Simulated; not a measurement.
# Co2Ge: freezing in a mode, part 2 of 2

Aim: for Co2Ge, trace the energy along mode 4.

DFT PBEsol, scalar-relativistic, plane waves, PAW.

## 10. At x = 0.045 Å

input.yaml

```yaml
crystal:
  lattice:
    - [3.9474182592, 0.0, 0.0]
    - [-1.9737091296, 3.4185644918, 0.0]
    - [0.0, 0.0, 4.9315108746]
  atoms:
    - { symbol: Co, position: [0.6666666667, 0.3333333333, 0.2408772462] }
    - { symbol: Co, position: [0.0, 0.0, 0.5] }
    - { symbol: Co, position: [0.0, 0.0, 0.0] }
    - { symbol: Co, position: [0.3333333333, 0.6666666667, 0.7591227538] }
    - { symbol: Ge, position: [0.3333333333, 0.6666666667, 0.2591249926] }
    - { symbol: Ge, position: [0.6666666667, 0.3333333333, 0.7408750074] }
basis:
  ecutwfc: 420
kpoints:
  mp_grid: { grid: [12, 12, 10] }
hamiltonian:
  xc: pbesol
scf:
  occupations: { method: gaussian, width: 0.15 }
output:
  forces: true
  stress: true
  eigenvalues: true
  write_density: true
  write_potential: true
  elf: true
  volumetric_format: npy
```

The run is started by

```console
> dft run input.yaml --threads 2 --pin off --max-ram 5120MiB --backend cpu --events-out ev --progress --plain --runs-dir out
```

Output (excerpt; [...] marks lines left out):

```text
[...]
SCF converged after 9 iterations
Free energy (F): -28879.923025 eV
[...]
E sigma→0 (E₀):  -28879.888354 eV
Entropy (-TS):   -0.069342 eV (-11.557 meV/atom)
Fermi energy:    18.763259 eV
[...]
--- Forces (eV/Å), atoms counted from 1 ---
  atom   1  Co    -0.00000000    -0.00000000     0.06063351
  atom   2  Co     0.00000000     0.00000000     0.00000000
  atom   3  Co    -0.00000000    -0.00000000     0.00000000
  atom   4  Co     0.00000000     0.00000000    -0.06063351
  atom   5  Ge     0.00000000    -0.00000000    -0.07168900
  atom   6  Ge     0.00000000     0.00000000     0.07168900
[...]
--- Stress (GPa, compression-positive) ---
       -0.013109       0.000000      -0.000000
       -0.000000      -0.013109      -0.000000
       -0.000000      -0.000000       0.015598
  P = ⅓ Tr σ = -0.0035 GPa (-0.035 kbar)
--- Band table (eV; the first three rows and the last of 162) ---
[...]
```

It took 26 s on 2 threads of Arm Neoverse V2, shared host; peak memory 0.68 GiB.

Density in a lattice plane of the grid's cell (edges 3.95 and 4.93 Å, at 0.333 of the third edge), which holds Co and Ge.

Ten even steps from ' ' (0.23 e/Å³) to '@' (46.42 e/Å³):
```
                                        
                                        
                                        
                        ::----..        
                      ..==@@%%--        
                        --**++::        
                          ....          
                                        
                                        
                                        
                                        
                                        
                          ....          
                      ..--++==::        
                      ..++@@%%==..      
                      ..==##**--        
                        ..::....        
                                        
                                        
                                        
```
Columns run along the first of these edges and rows up along the second, over one cell in 20 and 20 even steps from the bottom left corner. Atoms in the plane (fractional): Co at (0.67, 0.24), Ge at (0.67, 0.74).

ELF in the same plane.

Ten even steps from ' ' (0.01) to '@' (0.98):
```
::::::::::::::::----------------------::
--::::::::::::--------------------------
--::::::::::----==----::......::----====
--::::::::::--====----..        ::--====
==::::::::::--====--::          ..--====
==--::::::::--====--::..        ..--====
----::::::::----==----::..    ..::--====
--::::::::::::------------::::----------
::::::::::::::::------------------------
::::::::::::::::::--------------------::
::::::::::::::::::::::::::::::::::::::::
----------------::::....::::::......::--
----------------::....::==++++--::....::
==============--::..::==##%%%%##==::..::
==============--::..--**@@@@@@%%++::..::
--============--::..::++@@@@@@%%==::..::
----------------::..::--++##**==::....::
----::::::::----::......::----::....::::
::::::::::::::::::::::....::::....::::::
::::::....::::::::::----------------::::
```
Columns run along the first of these edges and rows up along the second, over one cell in 20 and 20 even steps from the bottom left corner. Atoms in the plane (fractional): Co at (0.67, 0.24), Ge at (0.67, 0.74).

Both are smooth fields of the valence electrons: close to the nuclei they are not physical.

## 11. x = 0.015 Å

input.yaml

```yaml
crystal:
  lattice:
    - [3.9474182592, 0.0, 0.0]
    - [-1.9737091296, 3.4185644918, 0.0]
    - [0.0, 0.0, 4.9315108746]
  atoms:
    - { symbol: Co, position: [0.6666666667, 0.3333333333, 0.2469590821] }
    - { symbol: Co, position: [0.0, 0.0, 0.5] }
    - { symbol: Co, position: [0.0, 0.0, 0.0] }
    - { symbol: Co, position: [0.3333333333, 0.6666666667, 0.7530409179] }
    - { symbol: Ge, position: [0.3333333333, 0.6666666667, 0.2530416642] }
    - { symbol: Ge, position: [0.6666666667, 0.3333333333, 0.7469583358] }
basis:
  ecutwfc: 420
kpoints:
  mp_grid: { grid: [12, 12, 10] }
hamiltonian:
  xc: pbesol
scf:
  occupations: { method: gaussian, width: 0.15 }
output:
  forces: true
  stress: true
  eigenvalues: true
  write_density: true
  write_potential: true
  elf: true
  volumetric_format: npy
```

The run is started by

```console
> dft run input.yaml --threads 2 --pin off --max-ram 5120MiB --backend cpu --events-out ev --progress --plain --runs-dir out
```

Output:

```text
[... 34 lines left out ...]
SCF 1 converged in 9 iterations: F = -28879.928164 eV  dr2 = 3.81e-9
SCF converged after 9 iterations
Free energy (F): -28879.928164 eV
Harris-Foulkes:  -28879.928164 eV  (|F-HF|=2.68e-9)
Internal energy: -28879.859725 eV  (E = F + TS)
E sigma→0 (E₀):  -28879.893944 eV
Entropy (-TS):   -0.068438 eV (-11.406 meV/atom)
Fermi energy:    18.751935 eV
--- Per-component energies (eV) ---
  E_band       = -959.574507
  E_kinetic    = 2056.410692
  E_local      = -14999.546859  (includes V_loc(G=0)·N_el)
  E_nonlocal   = 2684.550443
  E_hartree    = 6428.359959
  E_xc         = -786.186442
  E_vxc        = -954.700920  (∫ρ·V_xc dr)
  E_paw        = -9904.232933  (= ΣΔE_a)
  E_vpaw       = -2603.008500  (= ΣTr[D̂ρ^β])
  E_aug_tail   = 0.000802  (compensation charges beyond the density's cutoff)
  E_ewald      = -14361.804936
  E_core_change = 2.589549  (= ΣΔE_core)
  E_smearing   = -0.068438  (= −TS)
  E_closure    = -0.000000  (closes the sum)
  Σ components = -28879.928164   (vs F -28879.928164, Δ=0.00e0)
--- Forces (eV/Å), atoms counted from 1 ---
  atom   1  Co    -0.00000000    -0.00000000     0.01863767
  atom   2  Co     0.00000000     0.00000000     0.00000000
  atom   3  Co    -0.00000000    -0.00000000     0.00000000
  atom   4  Co    -0.00000000     0.00000000    -0.01863767
  atom   5  Ge    -0.00000000    -0.00000000    -0.02285081
  atom   6  Ge     0.00000000     0.00000000     0.02285081
  max |Σ_I F_I| component: 6.01e-17 eV/Å
--- Stress (GPa, compression-positive) ---
        0.060296       0.000000      -0.000000
       -0.000000       0.060296       0.000000
       -0.000000      -0.000000       0.047827
  P = ⅓ Tr σ = 0.0561 GPa (0.561 kbar)
--- Band table (eV; the first three rows and the last of 162) ---
  k-point 0: bands = ["-75.5663", "-75.5436", "-75.5366", "-75.5137", "-39.2158", "-39.0565", "-39.0472", "-39.0355", "-39.0355", "-39.0064", "-39.0064", "-38.9988", "-38.9189", "-38.9189", "-38.8844", "-38.8844", "-5.6886", "-5.6793", "-5.6567", "-5.6567", "-5.6195", "-5.6195", "-5.6193", "-5.6193", "-5.6154", "-5.6154", "5.8509", "10.0694", "12.6434", "14.0638", "14.0638", "15.4277", "15.4277", "15.4712", "15.7508", "15.7508", "16.1019", "16.1019", "17.5808", "17.5808", "17.7678", "18.2741", "18.2741", "18.3734", "18.3734", "18.5835", "19.0636", "19.0636", "19.7907", "21.7299", "22.3128", "22.5041", "22.5041", "22.5729", "22.5729", "23.9729", "23.9729", "24.1105"]
  k-point 1: bands = ["-75.5659", "-75.5441", "-75.5365", "-75.5138", "-39.2112", "-39.0579", "-39.0469", "-39.0349", "-39.0349", "-39.0072", "-39.0072", "-39.0024", "-38.9187", "-38.9187", "-38.8845", "-38.8845", "-5.6878", "-5.6789", "-5.6562", "-5.6562", "-5.6229", "-5.6229", "-5.6181", "-5.6181", "-5.6137", "-5.6137", "5.9128", "9.8237", "12.8556", "14.0785", "14.0785", "15.2969", "15.2969", "15.4935", "15.8563", "15.8563", "16.1058", "16.1058", "17.6210", "17.6210", "17.7090", "18.2734", "18.2734", "18.3731", "18.3731", "18.5657", "19.0324", "19.0324", "19.8976", "21.7433", "22.1024", "22.5212", "22.5212", "22.6375", "22.6375", "23.9060", "23.9060", "24.3762"]
  k-point 2: bands = ["-75.5648", "-75.5453", "-75.5362", "-75.5139", "-39.1978", "-39.0630", "-39.0460", "-39.0330", "-39.0330", "-39.0119", "-39.0094", "-39.0094", "-38.9183", "-38.9183", "-38.8846", "-38.8846", "-5.6858", "-5.6782", "-5.6544", "-5.6544", "-5.6277", "-5.6277", "-5.6168", "-5.6168", "-5.6116", "-5.6116", "6.0973", "9.2605", "13.3299", "14.1233", "14.1233", "15.0729", "15.0729", "15.5353", "16.0051", "16.0051", "16.1187", "16.1187", "17.5604", "17.7349", "17.7349", "18.2727", "18.2727", "18.3722", "18.3722", "18.4588", "18.9415", "18.9415", "20.2267", "21.6759", "21.8861", "22.5734", "22.5734", "22.8263", "22.8263", "23.7372", "23.7372", "24.8842"]
  k-point 161: bands = ["-75.5522", "-75.5440", "-75.5440", "-75.5198", "-39.1421", "-39.1191", "-39.0642", "-39.0642", "-39.0188", "-39.0188", "-38.9935", "-38.9893", "-38.9249", "-38.9249", "-38.8773", "-38.8773", "-5.6744", "-5.6744", "-5.6410", "-5.6384", "-5.6336", "-5.6336", "-5.6241", "-5.6222", "-5.6203", "-5.6203", "9.3202", "9.3202", "12.4266", "12.4266", "13.3562", "13.4337", "15.4014", "15.4014", "16.4202", "16.4342", "16.5537", "16.5537", "16.9535", "16.9535", "17.3503", "17.3921", "17.9846", "17.9846", "18.2444", "18.2444", "18.4547", "18.4794", "18.4859", "18.4859", "19.4655", "19.4655", "25.1037", "25.1037", "26.0006", "26.0006", "27.6706", "27.7201"]
```

It took 26 s on 2 threads of Arm Neoverse V2, shared host; peak memory 0.68 GiB.

Density in a lattice plane of the grid's cell (edges 3.95 and 4.93 Å, at 0.333 of the third edge), which holds Co and Ge.

Values in e/Å³, 12 rows by 10 columns:
```
 0.26  0.30  0.31  0.27  0.27  0.37  0.59  0.67  0.43  0.29
 0.31  0.31  0.32  0.31  0.38  0.81  4.80  7.56  1.38  0.44
 0.37  0.34  0.34  0.32  0.44  1.47 22.09 39.33  3.62  0.58
 0.32  0.31  0.32  0.31  0.38  0.87  5.99  9.65  1.56  0.45
 0.26  0.30  0.30  0.27  0.28  0.39  0.66  0.74  0.46  0.30
 0.25  0.30  0.31  0.26  0.23  0.27  0.35  0.37  0.30  0.24
 0.26  0.31  0.32  0.27  0.26  0.38  0.83  0.99  0.49  0.28
 0.32  0.34  0.35  0.32  0.36  1.22  7.51 10.94  2.34  0.45
 0.36  0.36  0.36  0.33  0.44  2.51 26.11 42.00  5.85  0.65
 0.31  0.33  0.34  0.31  0.37  1.31  8.47 12.47  2.56  0.47
 0.26  0.31  0.32  0.27  0.26  0.39  0.90  1.09  0.51  0.28
 0.24  0.30  0.31  0.25  0.23  0.26  0.36  0.39  0.29  0.23
```
Columns run along the first of these edges and rows up along the second, over one cell in 10 and 12 even steps from the bottom left corner. Atoms in the plane (fractional): Co at (0.67, 0.25), Ge at (0.67, 0.75).

ELF in the same plane.

Ten even steps from '0' (0.00) to '9' (0.98):
```
22222222333333333333
32222223333333333333
33222233433211123344
33222234433100001344
42222234442101001344
43222234433100001344
33222233433211112344
32222223333332333343
22222222333333333333
22222222233333333322
22222222222222222222
33333333221122221122
33333333211245542112
34444443212589974212
44444443213699985212
34444443212589974212
33333333211356642112
33322333221122221122
22222222222222222222
22222222233333333322
```
Columns run along the first of these edges and rows up along the second, over one cell in 20 and 20 even steps from the bottom left corner. Atoms in the plane (fractional): Co at (0.67, 0.25), Ge at (0.67, 0.75).

Both are smooth fields of the valence electrons: close to the nuclei they are not physical.

## 12. The scan collected

All points in order; energies are free energies above the reference cell:

```tsv
x (Å)	ΔE (meV/cell)	force along the mode (eV/Å)	pressure (GPa)
-0.120	48.0	0.910	-0.4
-0.060	10.5	0.370	-0.1
0.000	0.0	0.000	0.1
0.015	0.6	-0.083	0.1
0.030	2.5	-0.170	0.0
0.045	5.8	-0.265	0.0
0.075	16.9	-0.487	-0.1
0.090	25.2	-0.616	-0.2
0.105	35.5	-0.758	-0.3
```

Not run, since symmetry makes them alike: 0.120 repeats -0.120, -0.090 repeats 0.090, 0.060 repeats -0.060, -0.030 repeats 0.030. Energy, pressure and gap are the same there.

## 13. Results

This closing draws on all 2 parts.

```
                                          quantity    value
                   harmonic wavenumber of the mode  75 cm⁻¹
the same from the force at an amplitude of 0.015 Å  76 cm⁻¹
```

**Reading.** The force at the smallest amplitude gives 76 cm⁻¹ against 75 cm⁻¹ from the phonon run, so the curve is close to a parabola there. The undisturbed cell stays the lowest of the sampled points. The final runs have no spin polarisation, so a magnetic state may lie lower.
